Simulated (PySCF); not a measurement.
# A diatomic session: RbH

Aim: find the lowest electronic state of RbH, scan its bond at several levels of theory, and get bond length, wavenumber and dissociation energy from each curve.

Method: Rb def2-TZVP with ECP28, H def2-TZVP, scalar-relativistic core potentials; program: PySCF 2.14.0.

### Step 1. Input

The job is set up so:

- atoms: Rb, H
- charge: 0
- basis: Rb def2-TZVP with ECP28, H def2-TZVP
- Hamiltonian: scalar-relativistic core potentials
- basis functions: 39
- electrons treated: 10
- masses in u: 84.9118, 1.0078
- levels: PBE0, PBE, r²SCAN, PW91, r²SCANh, TPSS, HF, MP2, SCS-MP2, CCSD, CCSD(T)
- grid: 80 radial by 434 angular points
- occupations: held fixed by the projection of orbital angular momentum
- dissociation limit: Rb + H, each in its ground configuration
- starting distance in angstrom: 2.380
- values of 2S to try: 0, 2

Launch:

```bash
> OMP_NUM_THREADS=1 python dia.py task.json out
```

The runs that follow: The PBE0 curve of the state that the search chose; Higher solutions at PBE0; PBE (GGA); r²SCAN (meta-GGA); PW91 (GGA); r²SCANh; TPSS (meta-GGA); RHF; MP2 and coupled cluster.

Before running it: what results should come out? Wanted: for each run, Re; ωe; De; μ.

As calculated:

Lowest PBE0 solution found, without spin–orbit coupling: ¹Σ⁺ (singlet), closed shell. The other levels ran on it alone.

```csv
level,Re (Å),ωe (cm⁻¹),De (eV),μ (D)
RHF,2.488,898,0.73,-9.72
RHF-MP2,2.417,934,1.17,n/a
RHF-SCS-MP2,2.425,928,1.30,n/a
RHF-CCSD,2.432,897,1.37,n/a
RHF-CCSD(T),2.431,895,1.39,n/a
PBE,2.422,889,1.63,-7.45
PW91,2.417,895,1.68,-7.47
TPSS,2.416,911,1.89,-7.94
r²SCAN,2.438,900,1.66,-8.48
r²SCANh,2.434,908,1.63,-8.61
PBE0,2.417,917,1.56,-8.24
measured,2.367,936.94,n/a,n/a
```

De is counted to Rb + H in their ground configurations. A positive dipole means Rb(−)H(+).

Measured values: Huber and Herzberg, Constants of Diatomic Molecules, 1979.

Differences from the measured constants:

```csv
level,Re (mÅ),ωe (%)
RHF,+121,-4.1
RHF-MP2,+50,-0.3
RHF-SCS-MP2,+58,-0.9
RHF-CCSD,+65,-4.2
RHF-CCSD(T),+64,-4.5
PBE,+55,-5.1
PW91,+50,-4.4
TPSS,+49,-2.7
r²SCAN,+71,-4.0
r²SCANh,+67,-3.1
PBE0,+50,-2.1
```

Judged by the measured constants: best bond length TPSS (+49 mÅ), worst RHF (+121 mÅ); best wavenumber RHF-MP2 (-0.3 %), worst PBE (-5.1 %). Of the levels with a De here, RHF gives the least (0.73 eV) and TPSS the most (1.89 eV).

T1 is 0.028 near the minimum (highest on the curve 0.035), which may point to more than one leading configuration. Spin–orbit coupling is left out.

**Sources of the measured values.**

Huber and Herzberg, Constants of Diatomic Molecules, 1979 reports, for the gas: bond length Re 2.367 Å; harmonic wavenumber ωe 936.94 cm⁻¹.
